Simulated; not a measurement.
# LaSe5: what a guessed cell relaxes into, part 2 of 4

Aim: relax a trial structure of LaSe5 and see where it ends.

DFT PBE, scalar-relativistic, plane waves, PAW.

## (4) Another rough relaxation

The end of the coarse run is made exact in the group found at a tolerance of 0.06 Å and reduced to its primitive cell.

File input.yaml:

```yaml
crystal:
  lattice:
    - [5.8061192004, 0.0, 0.0]
    - [-2.9030596002, 5.0282467249, 0.0]
    - [0.0, 0.0, 4.9439981519]
  atoms:
    - { symbol: La, position: [0.0, 0.0, 0.0] }
    - { symbol: Se, position: [0.0, 0.5, 0.5] }
    - { symbol: Se, position: [0.5, 0.5, 0.5] }
    - { symbol: Se, position: [0.3333333333, 0.6666666667, 0.0] }
    - { symbol: Se, position: [0.5, 0.0, 0.5] }
    - { symbol: Se, position: [0.6666666667, 0.3333333333, 0.0] }
basis:
  ecutwfc: 420
kpoints:
  mp_grid: { grid: [6, 6, 4] }
hamiltonian:
  xc: pbe
scf:
  occupations: { method: gaussian, width: 0.1 }
  lower_state_search: "off"
output:
  forces: true
  stress: true
  eigenvalues: true
relax:
  adjacent_minimum: "off"
  f_tol: 0.04
  max_steps: 70
  cell: { stress_tol: 0.4 }
```

Launch:

```sh
$ dft run input.yaml --threads 1 --pin off --max-ram 2048MiB --backend cpu --events-out ev --progress --plain --runs-dir out
```

The program printed:

```text
Warning: RAYON_NUM_THREADS=1 ignored (pool sized by the plan → 1); use --threads N
Engine: dft, aarch64-unknown-linux-gnu
Pseudopotentials: kind: paw
Pseudopotential: La, paw, valence charge 11, recommended cutoff 420 eV (normal), La.paw
Pseudopotential: Se, paw, valence charge 16, recommended cutoff 420 eV (normal), Se.paw
Functional definition: PBE
  parameter kappa = 0.804
  parameter beta = 0.06672455060314922
  exchange = pbe_x(kappa = kappa, mu = beta*pi^2/3)
  correlation = pbe_c(beta = beta)
Crystal: 6 atoms, lattice volume = 144.338 Å³
Basis set: ecut = 420 eV, 2837 PW (Γ), exchange–correlation on 80×80×72 points (8 copies of the dense FFT grid, shifted against one another)
Bands: 55, of which v1, the nominal top of the filled ones, is band 46 counted from 1 (45 counted from 0)
Symmetry: 24 space group operations
Space group: P6/mmm (ITA 191), of the structure as read, at distance tolerance 5.2e-5 Å
k-points: 21 of 144
Non-local potential: La, projectors of the file, l = 0: 3, l = 1: 2, l = 2: 2, l = 3: 3
Non-local potential: Se, projectors of the file, l = 0: 2, l = 1: 2, l = 2: 3, l = 3: 1
PAW form: soft (Blöchl's): semilocal exchange-correlation on the pseudo side does not see the compensation charge
PAW one-centre angular grid: La, 590 points (default); XC on 64 Gauss nodes
PAW one-centre angular grid: Se, 590 points (default); XC on 64 Gauss nodes
Initial density: superposition of atomic densities (neutral atoms: chi_scale 0, normalization atom), corrected by the library's trained network
Initial wavefunctions: pseudopotential atomic-orbital guess
Functional: x = pbe(κ = 0.804, μ = 0.2195149727645171), c = pbe(β = 0.06672455060314922)
SCF iter   1: F=—  HF=-33596.718569 eV  |F-HF|=—  |Δ(HF+E_count)|=         —  Δρ=3.67e-3  dr2=2.62e-2  ethr=1.77e-3  ⟨swp⟩=5.0  Hψ=3540  notcnv=0
preconditioner: auto → LDOS  [insulator: Δε(μ)=0.125 eV  Ē_g=8.980 eV  σ=0.100 eV  W_gap=0.61  n_scr=44 (ndim 8)  ℏωp=19.3 eV  f_vac=0.013  D(μ)=1.84/eV (n_scr^D=8)  ε∞_Penn≈5.6  β→1.0]
SCF iter   2: F=—  HF=-33596.717729 eV  |F-HF|=—  |Δ(HF+E_count)|=   8.40e-4  Δρ=2.61e-3  dr2=2.18e-2  ethr=2.88e-5  ⟨swp⟩=2.0  Hψ=1922  notcnv=0  defer=32
SCF iter   3: F=—  HF=-33596.713678 eV  |F-HF|=—  |Δ(HF+E_count)|=   4.05e-3  Δρ=5.60e-4  dr2=9.91e-4  ethr=2.40e-5  ⟨swp⟩=2.4  Hψ=1774  notcnv=0  defer=32
SCF iter   4: F=—  HF=-33596.713587 eV  |F-HF|=—  |Δ(HF+E_count)|=   9.12e-5  Δρ=1.07e-4  dr2=1.76e-5  ethr=1.09e-6  ⟨swp⟩=2.0  Hψ=1505  notcnv=0  defer=32
SCF iter   5: F=—  HF=-33596.713604 eV  |F-HF|=—  |Δ(HF+E_count)|=   1.65e-5  Δρ=2.33e-5  dr2=6.65e-7  ethr=1.93e-8  ⟨swp⟩=2.0  Hψ=1884  notcnv=0  defer=3
SCF iter   6: F=-33596.713604 eV  HF=-33596.713604 eV  |F-HF|=1.80e-8  |Δ(HF+E_count)|=   3.01e-7  Δρ=5.80e-6  dr2=4.96e-8  ethr=1.10e-10  ⟨swp⟩=8.3  Hψ=5508  notcnv=0
SCF 1 converged in 6 iterations: F = -33596.713604 eV  dr2 = 4.96e-8
relax step   1: F+E_penalty+E_count = -33596.71360393 eV  Δ(F+E_penalty+E_count) = +0.000e0 eV  max|allowed force component| = 3.624e-17 eV/Å  Δτ_max = 0.0000 Å  P = -0.213 GPa  Ω = 144.338 Å³  (6 SCF iters, dr2 threshold 1.00e-7 eV, accepted)
Crystal: 6 atoms, lattice volume = 143.024 Å³
Basis set: ecut = 420 eV, 2825 PW (Γ), exchange–correlation on 80×80×72 points (8 copies of the dense FFT grid, shifted against one another)
Initial density: handed on by an earlier stage of this run
Initial wavefunctions: those handed on with the density
iter 1 solved again at ethr=9.04e-5 eV; its pass at ethr=3.10e-3 eV (dr2=8.23e-2 eV) is discarded
SCF iter   1: F=—  HF=-33596.945836 eV  |F-HF|=—  |Δ(HF+E_count)|=         —  Δρ=4.62e-3  dr2=8.23e-2  ethr=9.04e-5  ⟨swp⟩=2.0  Hψ=6474  notcnv=0
preconditioner: auto → LDOS  [metal: Δε(μ)=0.038 eV  Ē_g=8.997 eV  σ=0.100 eV  W_gap=0.21  n_scr=28 (ndim 8)  ℏωp=19.4 eV  f_vac=0.023  D(μ)=4.50/eV (n_scr^D=26)  β→1.0]
SCF iter   2: F=—  HF=-33596.927479 eV  |F-HF|=—  |Δ(HF+E_count)|=   1.84e-2  Δρ=2.04e-3  dr2=8.81e-3  ethr=9.04e-5  ⟨swp⟩=2.2  Hψ=1849  notcnv=0
SCF iter   3: F=—  HF=-33596.926083 eV  |F-HF|=—  |Δ(HF+E_count)|=   1.40e-3  Δρ=6.53e-4  dr2=1.06e-3  ethr=9.68e-6  ⟨swp⟩=2.0  Hψ=1583  notcnv=0
SCF iter   4: F=—  HF=-33596.925799 eV  |F-HF|=—  |Δ(HF+E_count)|=   2.84e-4  Δρ=1.24e-4  dr2=5.46e-5  ethr=1.17e-6  ⟨swp⟩=2.0  Hψ=1792  notcnv=0
SCF iter   5: F=—  HF=-33596.925729 eV  |F-HF|=—  |Δ(HF+E_count)|=   7.01e-5  Δρ=3.75e-5  dr2=3.34e-6  ethr=6.01e-8  ⟨swp⟩=2.0  Hψ=2112  notcnv=0
SCF iter   6: F=-33596.925728 eV  HF=-33596.925728 eV  |F-HF|=5.16e-8  |Δ(HF+E_count)|=   1.16e-6  Δρ=8.95e-6  dr2=6.56e-8  ethr=6.59e-10  ⟨swp⟩=7.9  Hψ=5557  notcnv=0
SCF 2 converged in 6 iterations: F = -33596.925728 eV  dr2 = 6.56e-8
relax step   2: F+E_penalty+E_count = -33596.92572831 eV  Δ(F+E_penalty+E_count) = -2.121e-1 eV  max|allowed force component| = 3.662e-17 eV/Å  Δτ_max = 0.0000 Å  P = +0.763 GPa  Ω = 143.024 Å³  energy of the carried Pulay correction = +5.547e-5 eV  (6 SCF iters, dr2 threshold 6.00e-7 eV, accepted)
Crystal: 6 atoms, lattice volume = 147.141 Å³
Basis set: ecut = 420 eV, 2861 PW (Γ), exchange–correlation on 80×80×72 points (8 copies of the dense FFT grid, shifted against one another)
iter 1 solved again at ethr=3.06e-5 eV; its pass at ethr=3.10e-3 eV (dr2=2.78e-2 eV) is discarded
SCF iter   1: F=—  HF=-33596.952198 eV  |F-HF|=—  |Δ(HF+E_count)|=         —  Δρ=2.57e-3  dr2=2.62e-2  ethr=3.06e-5  ⟨swp⟩=2.0  Hψ=6480  notcnv=0
preconditioner: auto → LDOS  [metal: Δε(μ)=0.051 eV  Ē_g=9.003 eV  σ=0.100 eV  W_gap=0.28  n_scr=28 (ndim 8)  ℏωp=19.1 eV  f_vac=0.029  D(μ)=5.59/eV (n_scr^D=46)  β→1.0]
SCF iter   2: F=—  HF=-33596.947729 eV  |F-HF|=—  |Δ(HF+E_count)|=   4.47e-3  Δρ=1.38e-3  dr2=4.44e-3  ethr=2.88e-5  ⟨swp⟩=2.5  Hψ=1798  notcnv=0
SCF iter   3: F=—  HF=-33596.946921 eV  |F-HF|=—  |Δ(HF+E_count)|=   8.08e-4  Δρ=2.47e-4  dr2=1.96e-4  ethr=4.88e-6  ⟨swp⟩=2.3  Hψ=1791  notcnv=0
SCF iter   4: F=—  HF=-33596.946863 eV  |F-HF|=—  |Δ(HF+E_count)|=   5.81e-5  Δρ=7.28e-5  dr2=1.97e-5  ethr=2.16e-7  ⟨swp⟩=2.0  Hψ=1596  notcnv=0
SCF iter   5: F=—  HF=-33596.946861 eV  |F-HF|=—  |Δ(HF+E_count)|=   1.40e-6  Δρ=1.71e-5  dr2=1.42e-6  ethr=2.17e-8  ⟨swp⟩=2.0  Hψ=1364  notcnv=0
SCF iter   6: F=-33596.946861 eV  HF=-33596.946861 eV  |F-HF|=2.84e-8  |Δ(HF+E_count)|=   3.66e-8  Δρ=3.93e-6  dr2=2.20e-8  ethr=6.59e-10  ⟨swp⟩=7.7  Hψ=5502  notcnv=0
SCF 3 converged in 6 iterations: F = -33596.946861 eV  dr2 = 2.20e-8
relax step   3: F+E_penalty+E_count = -33596.94686128 eV  Δ(F+E_penalty+E_count) = -2.113e-2 eV  max|allowed force component| = 4.221e-17 eV/Å  Δτ_max = 0.0000 Å  P = -0.365 GPa  Ω = 147.141 Å³  energy of the carried Pulay correction = -1.555e-4 eV  (6 SCF iters, dr2 threshold 6.00e-7 eV, accepted)
Crystal: 6 atoms, lattice volume = 145.820 Å³
iter 1 solved again at ethr=2.92e-6 eV; its pass at ethr=3.10e-3 eV (dr2=2.66e-3 eV) is discarded
SCF iter   1: F=—  HF=-33596.950169 eV  |F-HF|=—  |Δ(HF+E_count)|=         —  Δρ=7.19e-4  dr2=2.51e-3  ethr=2.92e-6  ⟨swp⟩=2.1  Hψ=5347  notcnv=0
preconditioner: auto → LDOS  [metal: Δε(μ)=0.026 eV  Ē_g=8.947 eV  σ=0.100 eV  W_gap=0.14  n_scr=28 (ndim 8)  ℏωp=19.2 eV  f_vac=0.027  D(μ)=5.25/eV (n_scr^D=40)  β→1.0]
SCF iter   2: F=—  HF=-33596.949713 eV  |F-HF|=—  |Δ(HF+E_count)|=   4.56e-4  Δρ=3.32e-4  dr2=2.92e-4  ethr=2.76e-6  ⟨swp⟩=2.0  Hψ=1597  notcnv=0
SCF iter   3: F=—  HF=-33596.949603 eV  |F-HF|=—  |Δ(HF+E_count)|=   1.10e-4  Δρ=4.36e-5  dr2=3.54e-6  ethr=3.21e-7  ⟨swp⟩=2.0  Hψ=1581  notcnv=0
SCF iter   4: F=-33596.949603 eV  HF=-33596.949603 eV  |F-HF|=3.84e-7  |Δ(HF+E_count)|=   3.27e-7  Δρ=1.18e-5  dr2=4.92e-7  ethr=6.59e-10  ⟨swp⟩=8.0  Hψ=6162  notcnv=0
SCF 4 converged in 4 iterations: F = -33596.949603 eV  dr2 = 4.92e-7
relax step   4: F+E_penalty+E_count = -33596.94960255 eV  Δ(F+E_penalty+E_count) = -2.741e-3 eV  max|allowed force component| = 5.089e-17 eV/Å  Δτ_max = 0.0000 Å  P = +0.052 GPa  Ω = 145.820 Å³  energy of the carried Pulay correction = -8.918e-5 eV  (4 SCF iters, dr2 threshold 6.00e-7 eV, accepted)
Initial wavefunctions: pseudopotential atomic-orbital guess (no wavefunctions were taken with the density)
iter 1 solved again at ethr=6.29e-8 eV; its pass at ethr=3.10e-3 eV (dr2=5.72e-5 eV) is discarded
SCF iter   1: F=—  HF=-33596.942608 eV  |F-HF|=—  |Δ(HF+E_count)|=         —  Δρ=8.67e-4  dr2=2.47e-5  ethr=6.29e-8  ⟨swp⟩=3.0  Hψ=6566  notcnv=0
preconditioner: auto → LDOS  [metal: Δε(μ)=0.032 eV  Ē_g=8.971 eV  σ=0.100 eV  W_gap=0.17  n_scr=28 (ndim 8)  ℏωp=19.2 eV  f_vac=0.027  D(μ)=5.30/eV (n_scr^D=40)  β→1.0]
SCF iter   2: F=—  HF=-33596.949679 eV  |F-HF|=—  |Δ(HF+E_count)|=   7.07e-3  Δρ=1.53e-5  dr2=4.93e-7  ethr=2.71e-8  ⟨swp⟩=2.0  Hψ=1568  notcnv=0
SCF iter   3: F=—  HF=-33596.949677 eV  |F-HF|=—  |Δ(HF+E_count)|=   1.88e-6  Δρ=5.91e-6  dr2=8.26e-8  ethr=5.42e-10  ⟨swp⟩=2.0  Hψ=1827  notcnv=0
SCF iter   4: F=—  HF=-33596.949677 eV  |F-HF|=—  |Δ(HF+E_count)|=   2.19e-8  Δρ=1.54e-6  dr2=9.15e-9  ethr=9.08e-11  ⟨swp⟩=2.0  Hψ=1857  notcnv=0
SCF iter   5: F=-33596.949677 eV  HF=-33596.949677 eV  |F-HF|=1.70e-9  |Δ(HF+E_count)|=   2.18e-9  Δρ=8.61e-7  dr2=1.78e-9  ethr=4.22e-12  ⟨swp⟩=4.4  Hψ=4187  notcnv=0
SCF 5 converged in 5 iterations: F = -33596.949677 eV  dr2 = 1.78e-9
relax step   5: F+E_penalty+E_count = -33596.94967739 eV  Δ(F+E_penalty+E_count) = -7.483e-5 eV  max|allowed force component| = 4.626e-17 eV/Å  Δτ_max = 0.0000 Å  P = +0.056 GPa  Ω = 145.820 Å³  stress off target by 1.05e-1 GPa  SCF on the basis re-selected at this cell (its energy is not comparable with the rows above)  (5 SCF iters)
basis re-selected at this cell: Δ(F+E_penalty+E_count) = -7.483e-5 eV, ΔP = +0.004 GPa vs the last step (what re-selecting the basis moved, of the pressure what is left beyond the Pulay correction that the steps carried, after the strain that the cell walked since its last selection, with what the two solves' SCF thresholds leave and, on support functions, any second-order correction that the steps lacked; it is no measure of the basis error at this ecutwfc). This SCF's stress stands 1.05e-1 GPa from its target on what of the cell is left free (relax.cell.stress_tol is 4.00e-1 GPa) and its largest allowed force component is 4.63e-17 eV/Å (relax.f_tol is 4.00e-2 eV/Å): within both
SCF converged after 5 iterations
Free energy (F): -33596.949677 eV
Harris-Foulkes:  -33596.949677 eV  (|F-HF|=1.70e-9)
Internal energy: -33596.923157 eV  (E = F + TS)
E sigma→0 (E₀):  -33596.936417 eV
Entropy (-TS):   -0.026520 eV (-4.420 meV/atom)
Fermi energy:    10.456756 eV
--- Per-component energies (eV) ---
  E_band       = -1809.095944
  E_kinetic    = 775.962095
  E_local      = -12406.829665  (includes V_loc(G=0)·N_el)
  E_nonlocal   = -2874.465615
  E_hartree    = 6154.566708
  E_xc         = -657.547514
  E_vxc        = -634.823667  (∫ρ·V_xc dr)
  E_paw        = -14978.037360  (= ΣΔE_a)
  E_vpaw       = 1021.929837  (= ΣTr[D̂ρ^β])
  E_aug_tail   = -0.002901  (compensation charges beyond the density's cutoff)
  E_ewald      = -9610.568905
  E_smearing   = -0.026520  (= −TS)
  E_closure    = -0.000000  (closes the sum)
  Σ components = -33596.949677   (vs F -33596.949677, Δ=0.00e0)
--- Forces (eV/Å), atoms counted from 1 ---
  atom   1  La     0.00000000    -0.00000000     0.00000000
  atom   2  Se     0.00000000     0.00000000     0.00000000
  atom   3  Se     0.00000000     0.00000000     0.00000000
  atom   4  Se    -0.00000000    -0.00000000     0.00000000
  atom   5  Se     0.00000000     0.00000000     0.00000000
  atom   6  Se    -0.00000000     0.00000000    -0.00000000
  max |Σ_I F_I| component: 6.94e-18 eV/Å
--- Stress (GPa, compression-positive) ---
        0.104601      -0.000000       0.000000
       -0.000000       0.104601       0.000000
        0.000000       0.000000      -0.042579
  P = ⅓ Tr σ = 0.0555 GPa (0.555 kbar)
--- Band table (eV; the first three rows and the last of 21) ---
  k-point 0: bands = ["-37.9304", "-37.9111", "-37.9111", "-37.9020", "-37.8939", "-37.8939", "-37.8818", "-37.8818", "-37.8595", "-37.8098", "-37.8098", "-37.8091", "-37.8066", "-37.8046", "-37.8046", "-37.1297", "-37.1279", "-37.0816", "-37.0816", "-37.0808", "-37.0808", "-36.9451", "-36.9451", "-36.9433", "-36.9433", "-22.7518", "-6.5785", "-6.3460", "-6.3460", "-5.0500", "-1.9724", "-1.4929", "-1.4929", "-1.3891", "4.0882", "4.3733", "5.8273", "5.8273", "6.7657", "6.7657", "8.4426", "8.7085", "8.7085", "10.1469", "10.1469", "10.9972", "11.8688", "11.8688", "11.9964", "12.0012", "12.1440", "12.1440", "12.1782", "12.1782", "12.2113"]
  k-point 1: bands = ["-37.9304", "-37.9111", "-37.9111", "-37.9021", "-37.8939", "-37.8939", "-37.8818", "-37.8818", "-37.8595", "-37.8098", "-37.8098", "-37.8090", "-37.8066", "-37.8046", "-37.8046", "-37.1297", "-37.1278", "-37.0816", "-37.0816", "-37.0808", "-37.0808", "-36.9451", "-36.9451", "-36.9433", "-36.9433", "-22.7515", "-6.6129", "-6.3439", "-6.3439", "-4.8500", "-2.4212", "-1.4640", "-1.4640", "-1.3193", "3.6039", "5.4005", "5.7959", "5.7959", "6.0585", "6.0585", "9.4449", "9.8696", "9.8696", "9.8707", "9.8707", "10.8357", "11.6007", "12.0051", "12.0051", "12.0619", "12.1143", "12.1143", "12.1733", "12.2114", "12.3881"]
  k-point 2: bands = ["-37.9304", "-37.9111", "-37.9111", "-37.9021", "-37.8939", "-37.8939", "-37.8818", "-37.8818", "-37.8595", "-37.8098", "-37.8098", "-37.8090", "-37.8066", "-37.8046", "-37.8046", "-37.1297", "-37.1278", "-37.0816", "-37.0816", "-37.0808", "-37.0808", "-36.9451", "-36.9451", "-36.9433", "-36.9433", "-22.7512", "-6.6443", "-6.3418", "-6.3418", "-4.5879", "-2.8948", "-1.4344", "-1.4344", "-1.2440", "3.2070", "5.6166", "5.6166", "5.7640", "5.7640", "7.3381", "8.4730", "9.6878", "9.6878", "10.5807", "10.9387", "10.9387", "11.9954", "12.0223", "12.0223", "12.0276", "12.0276", "12.1662", "12.2110", "12.2868", "12.8838"]
  k-point 20: bands = ["-37.9197", "-37.9197", "-37.9082", "-37.8980", "-37.8980", "-37.8939", "-37.8845", "-37.8717", "-37.8717", "-37.8098", "-37.8082", "-37.8082", "-37.8069", "-37.8069", "-37.8048", "-37.1288", "-37.1288", "-37.0816", "-37.0812", "-37.0812", "-37.0807", "-36.9460", "-36.9442", "-36.9442", "-36.9424", "-22.7498", "-6.6019", "-6.4301", "-6.4301", "-3.4915", "-3.4915", "-1.9994", "-1.9994", "-1.6012", "5.3775", "6.2009", "6.2009", "6.8778", "7.3025", "7.3025", "8.9011", "8.9011", "9.5032", "9.5032", "10.2928", "10.3427", "10.3427", "10.4594", "11.0284", "11.9306", "12.0786", "12.0818", "12.0818", "12.1456", "12.1456"]
--- Relaxed structure (4 steps of the walk, 4 accepted, 1 SCFs on fresh bases) ---
  F+E_penalty+E_count = -33596.94967739 eV   max|allowed force component| = 4.626e-17 eV/Å   (the final SCF, on the basis selected at the relaxed cell)
  cell:  # Å, volume = 145.8197 Å³
    - [5.62039635234994, 0.0, 0.0]
    - [-2.81019817617497, 4.867406020472443, 4.2937012233164605e-18]
    - [0.0, 4.221760003872984e-18, 5.3303013621425]
  atoms:
    - { symbol: La, position: [-7.121374167075836e-35, -9.67529946867751e-35, -9.273015376718553e-69] }
    - { symbol: Se, position: [-2.1683829056565991e-19, 0.5, 0.5] }
    - { symbol: Se, position: [0.5, 0.5, 0.5] }
    - { symbol: Se, position: [0.33333333333333337, 0.6666666666666669, 1.925929944387236e-34] }
    - { symbol: Se, position: [0.5, 2.407412430484045e-34, 0.5] }
    - { symbol: Se, position: [0.6666666666666667, 0.3333333333333333, -1.925929944387236e-34] }
```

It took 54 s on 1 thread of Arm Neoverse V1, shared host; peak memory 0.48 GiB.

The steps of the relaxation:

```
step  energy from step 1 (eV/cell)  largest force component (eV/Å)  pressure (GPa)  volume (Å³)
   1                        0.0000                          0.0000           -0.21       144.34
   2                       -0.2121                          0.0000            0.76       143.02
   3                       -0.2333                          0.0000           -0.36       147.14
   4                       -0.2360                          0.0000            0.05       145.82
   5                       -0.2361                          0.0000            0.06       145.82
```

Step 1 is the start. Step 5 repeats the geometry before it on a plane-wave basis chosen anew for that cell, so its energy need not be comparable with the rows above.

|  | before | after | change |
| --- | --- | --- | --- |
| a (Å) | 5.806 | 5.620 | -3.2 % |
| b (Å) | 5.806 | 5.620 | -3.2 % |
| c (Å) | 4.944 | 5.330 | +7.8 % |
| volume (Å³/atom) | 24.06 | 24.30 | +1.0 % |
| shortest distance (Å) | 2.903 | 2.810 | -3.2 % |
| space group (0.01 Å) | P6/mmm | P6/mmm | same |

Forces and stress were held to the start's 24 operations: a distortion of lower symmetry was not tested.

(Part 2 of 4 ends here.)
